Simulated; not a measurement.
# Sr2Ge2As: from a guess to a relaxed structure, part 2 of 3

Where does this trial cell of Sr2Ge2As go when cell and atoms are let free?

DFT PBE, scalar-relativistic, plane waves, PAW.

### 4 Full relaxation

The end of the coarse run is made exact in the group found at a tolerance of 0.06 Å and reduced to its primitive cell.

The input, input.yaml:

```yaml
crystal:
  lattice:
    - [-1.9394296698, 1.9394296698, 9.7092953537]
    - [1.9394296698, -1.9394296698, 9.7092953537]
    - [1.9394296698, 1.9394296698, -9.7092953537]
  atoms:
    - { symbol: Sr, position: [0.839993471, 0.839993471, 0.0] }
    - { symbol: Sr, position: [0.160006529, 0.160006529, 0.0] }
    - { symbol: Ge, position: [0.5627341265, 0.5627341265, 0.0] }
    - { symbol: Ge, position: [0.4372658735, 0.4372658735, 0.0] }
    - { symbol: As, position: [0.0, 0.0, 0.0] }
basis:
  ecutwfc: 420
kpoints:
  mp_grid: { grid: [14, 14, 14] }
hamiltonian:
  xc: pbe
scf:
  occupations: { method: gaussian, width: 0.1 }
output:
  forces: true
  stress: true
  eigenvalues: true
  write_density: true
  write_potential: true
  elf: true
  volumetric_format: npy
relax:
  adjacent_minimum: "off"
  f_tol: 0.01
  max_steps: 80
  cell: { stress_tol: 0.05 }
```

Run with:

```
dft run input.yaml --threads 1 --pin off --max-ram 2560MiB --backend cpu --events-out ev --progress --plain --runs-dir out
```

The program printed:

```text
Warning: RAYON_NUM_THREADS=1 ignored (pool sized by the plan → 1); use --threads N
basis.fft_grid_basis auto: the FFT boxes are laid along the combinations [[1, -1, 0], [0, 1, 0], [1, 0, 1]] of the cell's own vectors, 5.486, 10.089 and 3.879 Å long. The dense box has 40×72×27 points. Along the cell's own vectors, as sized, it would have 72×72×72, 4.80 times as many. Of the 16 symmetry operations that the crystal satisfies within crystal.symmetry.tolerance (time reversal apart; of a slab, those that keep its plane) the dense box along the cell's own vectors carries 16, and the one as laid loses 14 of those. basis.fft_grid_basis: typed keeps the cell's own vectors: state it where this run's energies or levels are differenced outside the engine with another run's, or held beside a run that keeps those vectors. Those combinations have planes normal to reciprocal vector 3, as the cell's own vectors have. Each planar average written beside output.write_density, output.write_potential has a row for each plane of the box: 27. The volumetric files lie along those combinations, not along the cell's own vectors: a cube or XSF file states them, and fields.json those of NumPy files.
Engine: dft, x86_64-unknown-linux-gnu
Pseudopotentials: kind: paw
Pseudopotential: Sr, paw, valence charge 10, recommended cutoff 420 eV (normal), Sr.paw
Pseudopotential: Ge, paw, valence charge 14, recommended cutoff 420 eV (normal), Ge.paw
Pseudopotential: As, paw, valence charge 15, recommended cutoff 420 eV (normal), As.paw
Functional definition: PBE
  parameter kappa = 0.804
  parameter beta = 0.06672455060314922
  exchange = pbe_x(kappa = kappa, mu = beta*pi^2/3)
  correlation = pbe_c(beta = beta)
Crystal: 5 atoms, lattice volume = 146.082 Å³
Basis set: ecut = 420 eV, 2893 PW (Γ), FFT grids on a1−a2, a2, a1+a3, exchange–correlation on 80×144×54 points (8 copies of the dense FFT grid, shifted against one another)
Bands: 38, of which v1, the nominal top of the filled ones, is band 32 counted from 1 (31 counted from 0)
Symmetry: 16 space group operations
Space group: I4/mmm (ITA 139), of the structure as read, at distance tolerance 5.3e-5 Å
k-points: 244 of 2744
Non-local potential: Sr, projectors of the file, l = 0: 3, l = 1: 2, l = 2: 2
Non-local potential: Ge, projectors of the file, l = 0: 2, l = 1: 2, l = 2: 3, l = 3: 1
Non-local potential: As, projectors of the file, l = 0: 2, l = 1: 2, l = 2: 3, l = 3: 1
PAW form: soft (Blöchl's): semilocal exchange-correlation on the pseudo side does not see the compensation charge
PAW one-centre angular grid: Sr, 110 points (default); XC on 64 Gauss nodes
PAW one-centre angular grid: Ge, 590 points (default); XC on 64 Gauss nodes
PAW one-centre angular grid: As, 590 points (default); XC on 64 Gauss nodes
Initial density: superposition of atomic densities (neutral atoms: chi_scale 0, normalization atom), corrected by the library's trained network
Initial wavefunctions: pseudopotential atomic-orbital guess
Functional: x = pbe(κ = 0.804, μ = 0.2195149727645171), c = pbe(β = 0.06672455060314922)
SCF iter   1: F=—  HF=-20535.382875 eV  |F-HF|=—  |Δ(HF+E_count)|=         —  Δρ=2.66e-3  dr2=7.35e-2  ethr=1.77e-3  ⟨swp⟩=9.9  Hψ=44674  notcnv=0
preconditioner: auto → Kerker (q_TF=auto, 2.371 Å⁻¹)  [metal: Δε(μ)=0.000 eV  Ē_g=6.236 eV  σ=0.100 eV  W_gap=0.00  n_scr=34 (ndim 8)  ℏωp=12.6 eV  f_vac=0.000  D(μ)=2.85/eV (n_scr^D=12)]
SCF iter   2: F=—  HF=-20535.380842 eV  |F-HF|=—  |Δ(HF+E_count)|=   2.03e-3  Δρ=1.65e-3  dr2=2.43e-2  ethr=1.17e-4  ⟨swp⟩=1.3  Hψ=11368  notcnv=0  defer=4
SCF iter   3: F=—  HF=-20535.380345 eV  |F-HF|=—  |Δ(HF+E_count)|=   4.97e-4  Δρ=9.65e-4  dr2=4.64e-3  ethr=3.86e-5  ⟨swp⟩=2.1  Hψ=14578  notcnv=0  defer=4
SCF iter   4: F=—  HF=-20535.379125 eV  |F-HF|=—  |Δ(HF+E_count)|=   1.22e-3  Δρ=3.94e-4  dr2=7.78e-4  ethr=7.36e-6  ⟨swp⟩=2.0  Hψ=14201  notcnv=0  defer=4
SCF iter   5: F=—  HF=-20535.379075 eV  |F-HF|=—  |Δ(HF+E_count)|=   4.93e-5  Δρ=1.36e-4  dr2=4.55e-5  ethr=1.23e-6  ⟨swp⟩=2.2  Hψ=10882  notcnv=0  defer=4
SCF iter   6: F=—  HF=-20535.379210 eV  |F-HF|=—  |Δ(HF+E_count)|=   1.35e-4  Δρ=7.52e-5  dr2=2.74e-5  ethr=7.22e-8  ⟨swp⟩=2.8  Hψ=15256  notcnv=0  defer=4
SCF iter   7: F=—  HF=-20535.379206 eV  |F-HF|=—  |Δ(HF+E_count)|=   3.80e-6  Δρ=1.72e-5  dr2=1.25e-6  ethr=4.34e-8  ⟨swp⟩=2.8  Hψ=15070  notcnv=0  defer=4
SCF iter   8: F=—  HF=-20535.379206 eV  |F-HF|=—  |Δ(HF+E_count)|=   2.09e-7  Δρ=5.59e-6  dr2=2.31e-7  ethr=1.99e-9  ⟨swp⟩=2.0  Hψ=14712  notcnv=0  defer=4
SCF iter   9: F=-20535.379206 eV  HF=-20535.379206 eV  |F-HF|=1.47e-8  |Δ(HF+E_count)|=   5.73e-8  Δρ=2.45e-6  dr2=1.99e-8  ethr=1.59e-10  ⟨swp⟩=15.8  Hψ=76311  notcnv=0
SCF 1 converged in 9 iterations: F = -20535.379206 eV  dr2 = 1.99e-8
relax step   1: F+E_penalty+E_count = -20535.37920580 eV  Δ(F+E_penalty+E_count) = +0.000e0 eV  max|allowed force component| = 1.109e-1 eV/Å  Δτ_max = 0.0000 Å  P = +0.206 GPa  Ω = 146.082 Å³  (9 SCF iters, dr2 threshold 1.00e-7 eV, accepted)
Crystal: 5 atoms, lattice volume = 148.023 Å³
Basis set: ecut = 420 eV, 2933 PW (Γ), FFT grids on a1−a2, a2, a1+a3, exchange–correlation on 80×144×54 points (8 copies of the dense FFT grid, shifted against one another)
Initial density: handed on by an earlier stage of this run
Initial wavefunctions: those handed on with the density
iter 1 solved again at ethr=3.69e-4 eV; its pass at ethr=3.10e-3 eV (dr2=2.33e-1 eV) is discarded
SCF iter   1: F=—  HF=-20535.400141 eV  |F-HF|=—  |Δ(HF+E_count)|=         —  Δρ=3.12e-3  dr2=2.19e-1  ethr=3.69e-4  ⟨swp⟩=1.0  Hψ=47437  notcnv=0
preconditioner: auto → Kerker (q_TF=auto, 2.366 Å⁻¹)  [metal: Δε(μ)=0.010 eV  Ē_g=6.200 eV  σ=0.100 eV  W_gap=0.06  n_scr=34 (ndim 8)  ℏωp=12.5 eV  f_vac=0.000  D(μ)=3.04/eV (n_scr^D=22)]
SCF iter   2: F=—  HF=-20535.387586 eV  |F-HF|=—  |Δ(HF+E_count)|=   1.26e-2  Δρ=1.85e-3  dr2=8.45e-2  ethr=3.47e-4  ⟨swp⟩=1.0  Hψ=9272  notcnv=0
SCF iter   3: F=—  HF=-20535.379238 eV  |F-HF|=—  |Δ(HF+E_count)|=   8.35e-3  Δρ=5.80e-4  dr2=3.61e-3  ethr=1.34e-4  ⟨swp⟩=1.4  Hψ=9376  notcnv=0
SCF iter   4: F=—  HF=-20535.378664 eV  |F-HF|=—  |Δ(HF+E_count)|=   5.74e-4  Δρ=3.31e-4  dr2=2.67e-4  ethr=5.73e-6  ⟨swp⟩=2.1  Hψ=16261  notcnv=0
SCF iter   5: F=—  HF=-20535.378754 eV  |F-HF|=—  |Δ(HF+E_count)|=   9.06e-5  Δρ=1.07e-4  dr2=2.52e-5  ethr=4.23e-7  ⟨swp⟩=2.0  Hψ=16410  notcnv=0
SCF iter   6: F=—  HF=-20535.378753 eV  |F-HF|=—  |Δ(HF+E_count)|=   1.39e-6  Δρ=2.76e-5  dr2=2.25e-6  ethr=4.00e-8  ⟨swp⟩=2.8  Hψ=15063  notcnv=0
SCF iter   7: F=-20535.378752 eV  HF=-20535.378753 eV  |F-HF|=5.43e-7  |Δ(HF+E_count)|=   2.32e-7  Δρ=1.15e-5  dr2=1.98e-7  ethr=7.94e-10  ⟨swp⟩=14.2  Hψ=91722  notcnv=0
SCF 2 converged in 7 iterations: F = -20535.378752 eV  dr2 = 1.98e-7
relax step   2: F+E_penalty+E_count = -20535.37875243 eV  Δ(F+E_penalty+E_count) = +4.534e-4 eV  max|allowed force component| = 6.036e-2 eV/Å  Δτ_max = 0.0395 Å  P = -0.084 GPa  Ω = 148.023 Å³  energy of the carried Pulay correction = -1.595e-4 eV  (7 SCF iters, dr2 threshold 5.00e-7 eV, rejected (line search))
Crystal: 5 atoms, lattice volume = 146.823 Å³
iter 1 solved again at ethr=1.89e-4 eV; its pass at ethr=3.10e-3 eV (dr2=1.19e-1 eV) is discarded
SCF iter   1: F=—  HF=-20535.392260 eV  |F-HF|=—  |Δ(HF+E_count)|=         —  Δρ=2.45e-3  dr2=1.25e-1  ethr=1.89e-4  ⟨swp⟩=1.4  Hψ=40316  notcnv=0
preconditioner: auto → Kerker (q_TF=auto, 2.369 Å⁻¹)  [metal: Δε(μ)=0.006 eV  Ē_g=6.174 eV  σ=0.100 eV  W_gap=0.03  n_scr=34 (ndim 8)  ℏωp=12.6 eV  f_vac=0.000  D(μ)=2.81/eV (n_scr^D=12)]
SCF iter   2: F=—  HF=-20535.385678 eV  |F-HF|=—  |Δ(HF+E_count)|=   6.58e-3  Δρ=1.47e-3  dr2=4.96e-2  ethr=1.89e-4  ⟨swp⟩=1.0  Hψ=9272  notcnv=0
SCF iter   3: F=—  HF=-20535.380967 eV  |F-HF|=—  |Δ(HF+E_count)|=   4.71e-3  Δρ=4.07e-4  dr2=1.31e-3  ethr=7.88e-5  ⟨swp⟩=1.5  Hψ=9430  notcnv=0
SCF iter   4: F=—  HF=-20535.380763 eV  |F-HF|=—  |Δ(HF+E_count)|=   2.04e-4  Δρ=2.71e-4  dr2=1.16e-4  ethr=2.08e-6  ⟨swp⟩=2.0  Hψ=16698  notcnv=0
SCF iter   5: F=—  HF=-20535.380751 eV  |F-HF|=—  |Δ(HF+E_count)|=   1.18e-5  Δρ=6.79e-5  dr2=3.69e-5  ethr=1.84e-7  ⟨swp⟩=3.0  Hψ=17577  notcnv=0
SCF iter   6: F=—  HF=-20535.380762 eV  |F-HF|=—  |Δ(HF+E_count)|=   1.12e-5  Δρ=2.90e-5  dr2=1.94e-6  ethr=5.85e-8  ⟨swp⟩=1.6  Hψ=9446  notcnv=0
SCF iter   7: F=—  HF=-20535.380877 eV  |F-HF|=—  |Δ(HF+E_count)|=   1.15e-4  Δρ=1.27e-5  dr2=2.10e-7  ethr=3.07e-9  ⟨swp⟩=2.0  Hψ=16572  notcnv=0
SCF iter   8: F=—  HF=-20535.380877 eV  |F-HF|=—  |Δ(HF+E_count)|=   2.48e-7  Δρ=4.01e-6  dr2=3.42e-8  ethr=3.34e-10  ⟨swp⟩=2.0  Hψ=16551  notcnv=0
SCF iter   9: F=—  HF=-20535.380877 eV  |F-HF|=—  |Δ(HF+E_count)|=   6.23e-9  Δρ=1.31e-6  dr2=4.42e-9  ethr=5.42e-11  ⟨swp⟩=2.2  Hψ=13821  notcnv=0
SCF iter  10: F=—  HF=-20535.380877 eV  |F-HF|=—  |Δ(HF+E_count)|=  3.64e-11  Δρ=4.05e-7  dr2=6.27e-10  ethr=7.02e-12  ⟨swp⟩=2.3  Hψ=12936  notcnv=0
SCF iter  11: F=-20535.380877 eV  HF=-20535.380877 eV  |F-HF|=3.64e-12  |Δ(HF+E_count)|=  1.09e-11  Δρ=1.36e-7  dr2=4.22e-11  ethr=1.00e-12  ⟨swp⟩=5.9  Hψ=56281  notcnv=0
the search or the solves at the SCF's close seem to have found levels that the self-consistency loop had missed (the run counts 1). By its estimate they hold under 1e-12 electrons; where the run keeps them, the occupations were computed again with them
SCF 3 converged in 11 iterations: F = -20535.380877 eV  dr2 = 4.22e-11
relax step   3: F+E_penalty+E_count = -20535.38087720 eV  Δ(F+E_penalty+E_count) = -1.671e-3 eV  max|allowed force component| = 5.906e-2 eV/Å  Δτ_max = 0.0093 Å  P = -0.094 GPa  Ω = 146.823 Å³  energy of the carried Pulay correction = -6.114e-5 eV  (11 SCF iters, accepted)
Crystal: 5 atoms, lattice volume = 146.808 Å³
iter 1 solved again at ethr=1.35e-6 eV; its pass at ethr=3.10e-3 eV (dr2=8.48e-4 eV) is discarded
SCF iter   1: F=—  HF=-20535.381163 eV  |F-HF|=—  |Δ(HF+E_count)|=         —  Δρ=3.28e-4  dr2=8.92e-4  ethr=1.35e-6  ⟨swp⟩=3.0  Hψ=41217  notcnv=0
preconditioner: auto → Kerker (q_TF=auto, 2.369 Å⁻¹)  [metal: Δε(μ)=0.004 eV  Ē_g=6.210 eV  σ=0.100 eV  W_gap=0.02  n_scr=34 (ndim 8)  ℏωp=12.6 eV  f_vac=0.000  D(μ)=2.96/eV (n_scr^D=20)]
SCF iter   2: F=—  HF=-20535.381109 eV  |F-HF|=—  |Δ(HF+E_count)|=   5.30e-5  Δρ=1.92e-4  dr2=3.49e-4  ethr=1.35e-6  ⟨swp⟩=1.0  Hψ=9272  notcnv=0
SCF iter   3: F=—  HF=-20535.381073 eV  |F-HF|=—  |Δ(HF+E_count)|=   3.69e-5  Δρ=4.82e-5  dr2=9.62e-6  ethr=5.54e-7  ⟨swp⟩=1.7  Hψ=10436  notcnv=0
SCF iter   4: F=—  HF=-20535.381196 eV  |F-HF|=—  |Δ(HF+E_count)|=   1.24e-4  Δρ=2.67e-5  dr2=9.03e-7  ethr=1.53e-8  ⟨swp⟩=2.0  Hψ=16146  notcnv=0
SCF iter   5: F=-20535.381196 eV  HF=-20535.381197 eV  |F-HF|=1.23e-7  |Δ(HF+E_count)|=   1.12e-7  Δρ=6.43e-6  dr2=1.66e-7  ethr=3.46e-10  ⟨swp⟩=12.1  Hψ=76263  notcnv=0
SCF 4 converged in 5 iterations: F = -20535.381196 eV  dr2 = 1.66e-7
relax step   4: F+E_penalty+E_count = -20535.38119640 eV  Δ(F+E_penalty+E_count) = -3.192e-4 eV  max|allowed force component| = 2.158e-3 eV/Å  Δτ_max = 0.0049 Å  P = -0.015 GPa  Ω = 146.808 Å³  energy of the carried Pulay correction = -5.991e-5 eV  (5 SCF iters, dr2 threshold 2.18e-7 eV, accepted)
Initial wavefunctions: pseudopotential atomic-orbital guess (no wavefunctions were taken with the density)
iter 1 solved again at ethr=2.89e-6 eV; its pass at ethr=3.10e-3 eV (dr2=1.82e-3 eV) is discarded
SCF iter   1: F=—  HF=-20535.380342 eV  |F-HF|=—  |Δ(HF+E_count)|=         —  Δρ=2.43e-4  dr2=2.59e-6  ethr=2.89e-6  ⟨swp⟩=3.0  Hψ=66147  notcnv=0
eigensolver tolerance schedule: the retry pair's looser diagonalisation over-reported the residual by 701.70 of it (diagonalisation noise at 1.90 of the residual, at the tolerance the schedule requests for it); recorded, not acted on — ethr = c·dr2/N_el stays at c = 1.0e-1
preconditioner: auto → Kerker (q_TF=auto, 2.369 Å⁻¹)  [metal: Δε(μ)=0.003 eV  Ē_g=6.204 eV  σ=0.100 eV  W_gap=0.02  n_scr=34 (ndim 8)  ℏωp=12.6 eV  f_vac=0.000  D(μ)=2.96/eV (n_scr^D=20)]
SCF iter   2: F=—  HF=-20535.381057 eV  |F-HF|=—  |Δ(HF+E_count)|=   7.15e-4  Δρ=1.23e-4  dr2=5.44e-7  ethr=4.12e-9  ⟨swp⟩=2.9  Hψ=20436  notcnv=0
SCF iter   3: F=—  HF=-20535.381252 eV  |F-HF|=—  |Δ(HF+E_count)|=   1.95e-4  Δρ=1.23e-5  dr2=1.99e-8  ethr=8.64e-10  ⟨swp⟩=2.0  Hψ=15220  notcnv=0
SCF iter   4: F=—  HF=-20535.381254 eV  |F-HF|=—  |Δ(HF+E_count)|=   1.70e-6  Δρ=2.58e-6  dr2=5.07e-9  ethr=3.15e-11  ⟨swp⟩=2.0  Hψ=16518  notcnv=0
SCF iter   5: F=—  HF=-20535.381254 eV  |F-HF|=—  |Δ(HF+E_count)|=   5.37e-8  Δρ=1.02e-6  dr2=2.25e-9  ethr=8.05e-12  ⟨swp⟩=2.0  Hψ=15206  notcnv=0
SCF iter   6: F=—  HF=-20535.381254 eV  |F-HF|=—  |Δ(HF+E_count)|=   1.05e-9  Δρ=2.89e-7  dr2=1.06e-10  ethr=3.58e-12  ⟨swp⟩=2.0  Hψ=16910  notcnv=0
SCF iter   7: F=-20535.381254 eV  HF=-20535.381254 eV  |F-HF|=2.18e-11  |Δ(HF+E_count)|=  2.26e-10  Δρ=1.14e-7  dr2=1.93e-11  ethr=1.00e-12  ⟨swp⟩=7.9  Hψ=49022  notcnv=0
SCF 5 converged in 7 iterations: F = -20535.381254 eV  dr2 = 1.93e-11
relax step   5: F+E_penalty+E_count = -20535.38125381 eV  Δ(F+E_penalty+E_count) = -5.741e-5 eV  max|allowed force component| = 2.505e-3 eV/Å  Δτ_max = 0.0000 Å  P = -0.015 GPa  Ω = 146.808 Å³  stress off target by 2.39e-2 GPa  SCF on the basis re-selected at this cell (its energy is not comparable with the rows above)  (7 SCF iters)
basis re-selected at this cell: Δ(F+E_penalty+E_count) = -5.741e-5 eV, ΔP = -0.000 GPa vs the last step (what re-selecting the basis moved, of the pressure what is left beyond the Pulay correction that the steps carried, after the strain that the cell walked since its last selection, with what the two solves' SCF thresholds leave and, on support functions, any second-order correction that the steps lacked; it is no measure of the basis error at this ecutwfc). This SCF's stress stands 2.39e-2 GPa from its target on what of the cell is left free (relax.cell.stress_tol is 5.00e-2 GPa) and its largest allowed force component is 2.51e-3 eV/Å (relax.f_tol is 1.00e-2 eV/Å): within both
SCF converged after 7 iterations
Free energy (F): -20535.381254 eV
Harris-Foulkes:  -20535.381254 eV  (|F-HF|=2.18e-11)
Internal energy: -20535.366442 eV  (E = F + TS)
E sigma→0 (E₀):  -20535.373848 eV
Entropy (-TS):   -0.014812 eV (-2.962 meV/atom)
Fermi energy:    8.317535 eV
--- Per-component energies (eV) ---
  E_band       = -766.053416
  E_kinetic    = 811.404695
  E_local      = -11360.881125  (includes V_loc(G=0)·N_el)
  E_nonlocal   = 565.816123
  E_hartree    = 5106.894796
  E_xc         = -575.394681
  E_vxc        = -530.305890  (∫ρ·V_xc dr)
  E_paw        = -11259.093657  (= ΣΔE_a)
  E_vpaw       = -465.877496  (= ΣTr[D̂ρ^β])
  E_aug_tail   = 0.000688  (compensation charges beyond the density's cutoff)
  E_ewald      = -3824.113281
  E_smearing   = -0.014812  (= −TS)
  E_closure    = -0.000000  (closes the sum)
  Σ components = -20535.381254   (vs F -20535.381254, Δ=0.00e0)
--- Forces (eV/Å), atoms counted from 1 ---
  atom   1  Sr     0.00000000     0.00000000    -0.00250546
  atom   2  Sr    -0.00000000     0.00000000     0.00250546
  atom   3  Ge     0.00000000     0.00000000    -0.00156330
  atom   4  Ge    -0.00000000     0.00000000     0.00156330
  atom   5  As    -0.00000000    -0.00000000     0.00000000
  max |Σ_I F_I| component: 2.60e-18 eV/Å
--- Stress (GPa, compression-positive) ---
       -0.023921       0.000000       0.000000
        0.000000      -0.023921      -0.000000
        0.000000       0.000000       0.002159
  P = ⅓ Tr σ = -0.0152 GPa (-0.152 kbar)
--- Band table (eV; the first three rows and the last of 244) ---
  k-point 0: bands = ["-27.6873", "-27.6785", "-27.6506", "-27.6499", "-27.5756", "-27.5756", "-27.5550", "-16.3730", "-16.3101", "-16.3080", "-16.3047", "-16.3047", "-16.2982", "-16.2967", "-16.2141", "-16.2141", "-16.1434", "-9.7562", "-9.6618", "-9.6288", "-9.6288", "-9.6146", "-9.6146", "-4.3758", "0.2838", "1.3300", "4.7356", "5.8405", "5.8405", "6.5593", "7.6718", "9.2264", "9.2691", "9.4713", "9.6647", "9.6647", "11.1524", "12.2118"]
  k-point 1: bands = ["-27.6855", "-27.6769", "-27.6505", "-27.6500", "-27.5756", "-27.5756", "-27.5548", "-16.3728", "-16.3096", "-16.3084", "-16.3048", "-16.3048", "-16.2977", "-16.2970", "-16.2142", "-16.2142", "-16.1432", "-9.7494", "-9.6666", "-9.6415", "-9.6355", "-9.6309", "-9.6267", "-4.2876", "0.3621", "1.1183", "4.6445", "5.5947", "6.4247", "6.5550", "7.6700", "8.6228", "8.9750", "9.6255", "9.7632", "10.5351", "11.2241", "11.5338"]
  k-point 2: bands = ["-27.6804", "-27.6724", "-27.6501", "-27.6501", "-27.5757", "-27.5756", "-27.5545", "-16.3723", "-16.3094", "-16.3080", "-16.3052", "-16.3051", "-16.2976", "-16.2963", "-16.2144", "-16.2143", "-16.1424", "-9.7308", "-9.6930", "-9.6769", "-9.6745", "-9.6603", "-9.6398", "-4.0264", "0.5862", "0.6068", "4.7725", "5.0359", "6.3865", "7.4513", "7.8418", "8.3394", "8.4890", "9.8530", "9.9141", "9.9319", "11.1837", "11.4633"]
  k-point 243: bands = ["-27.6834", "-27.6825", "-27.6506", "-27.6499", "-27.5756", "-27.5756", "-27.5548", "-16.3730", "-16.3101", "-16.3080", "-16.3047", "-16.3047", "-16.2982", "-16.2967", "-16.2141", "-16.2141", "-16.1434", "-9.7389", "-9.6800", "-9.6291", "-9.6291", "-9.6143", "-9.6143", "-4.3696", "0.2386", "1.3397", "5.2458", "5.8383", "5.8383", "5.9639", "7.3433", "9.1254", "9.6240", "9.7126", "9.7126", "9.8542", "11.2534", "11.9615"]
--- Relaxed structure (4 steps of the walk, 3 accepted, 1 SCFs on fresh bases) ---
  F+E_penalty+E_count = -20535.38125381 eV   max|allowed force component| = 2.505e-3 eV/Å   (the final SCF, on the basis selected at the relaxed cell)
  cell:  # Å, volume = 146.8077 Å³
    - [-1.9379453630609025, 1.9379453630609025, 9.772502680219834]
    - [1.9379453630609025, -1.9379453630609025, 9.772502680219834]
    - [1.9379453630609025, 1.9379453630609025, -9.772502680219834]
  atoms:
    - { symbol: Sr, position: [0.8406863486054467, 0.8406863486054467, 7.542759287174645e-36] }
    - { symbol: Sr, position: [0.1593136513945534, 0.1593136513945534, -3.2078433126138605e-36] }
    - { symbol: Ge, position: [0.5628066041133349, 0.5628066041133349, -9.30656072880396e-36] }
    - { symbol: Ge, position: [0.4371933958866652, 0.4371933958866652, -1.874762864195237e-36] }
    - { symbol: As, position: [1.7866625875334437e-20, 1.786662587533442e-20, -3.1032479135120053e-37] }
```

Run time: 11 min. Hardware: 1 thread of Intel Xeon Platinum 8259CL at 2.50GHz (Skylake/Cascade Lake), shared host; peak memory 1.2 GiB.

Relaxation path:

| step | E - E(step 1) (eV/cell) | largest force component (eV/Å) | pressure (GPa) | volume (Å³) |
| --- | --- | --- | --- | --- |
| 1 | 0.0000 | 0.1109 | 0.21 | 146.08 |
| 2 | 0.0005 | 0.0604 | -0.08 | 148.02 |
| 3 | -0.0017 | 0.0591 | -0.09 | 146.82 |
| 4 | -0.0020 | 0.0022 | -0.02 | 146.81 |
| 5 | -0.0020 | 0.0025 | -0.02 | 146.81 |

Step 1 is the start. Step 5 repeats the geometry before it on a plane-wave basis chosen anew for that cell, so its energy need not be comparable with the rows above. Step 2 was tried and not accepted.

Lengths and angles in the start's conventional setting:

|  | before | after | change |
| --- | --- | --- | --- |
| a (Å) | 3.879 | 3.876 | -0.1 % |
| b (Å) | 3.879 | 3.876 | -0.1 % |
| c (Å) | 19.419 | 19.545 | +0.7 % |
| volume (Å³/atom) | 29.22 | 29.36 | +0.5 % |
| shortest distance (Å) | 2.436 | 2.455 | +0.8 % |
| space group (0.01 Å) | I4/mmm | I4/mmm | same |

The run keeps the 16 symmetry operations of the start, so it could not have lowered the symmetry.

The maps below are laid out on this run's own conventional cell (a, b, c = 3.876, 3.876, 19.545 Å).

Density in a lattice plane of the grid's cell (edges 3.88 and 19.55 Å, at 0.000 of the third edge), which holds Sr and Ge and As.

Values in e/Å³, 12 rows by 6 columns:
```
 0.15  0.11  0.08  0.07  0.08  0.11
 1.60  2.02  0.15  0.04  0.15  2.02
 0.04  0.04  0.04  0.04  0.04  0.04
 0.05  0.05  0.04  0.04  0.04  0.05
11.64  0.98  0.16  0.08  0.16  0.98
 0.46  0.28  0.11  0.07  0.11  0.28
11.64  0.98  0.16  0.08  0.16  0.98
 0.05  0.05  0.04  0.04  0.04  0.05
 0.04  0.04  0.04  0.04  0.04  0.04
 1.60  2.02  0.15  0.04  0.15  2.02
 0.15  0.11  0.08  0.07  0.08  0.11
33.81  2.71  0.19  0.07  0.19  2.71
```
Columns run along the first of these edges and rows up along the second, over one cell in 6 and 12 even steps from the bottom left corner. Atoms in the plane (fractional): Sr at (0.00, 0.84), Sr at (0.00, 0.16), Ge at (0.00, 0.56), Ge at (0.00, 0.44), As at (0.00, 0.00).

ELF in the same plane.

Ten even steps from '0' (0.01) to '9' (0.86):
```
873137
211211
092029
970207
126862
443234
641014
466266
034143
761016
034143
466266
641014
443234
126862
970207
092029
211211
873137
564046
```
Columns run along the first of these edges and rows up along the second, over one cell in 6 and 20 even steps from the bottom left corner. Atoms in the plane (fractional): Sr at (0.00, 0.84), Sr at (0.00, 0.16), Ge at (0.00, 0.56), Ge at (0.00, 0.44), As at (0.00, 0.00).

Both are smooth fields of the valence electrons: close to the nuclei they are not physical.

Maxima of ELF outside the ion cores: 0.73 in the shell around As, 1.0 Å from As; 0.73 beside Ge, off the lines to its neighbours, 1.3 Å from Ge; 0.71 between the atoms, 2.6 Å from Sr.

(Continued in part 3 of 3.)
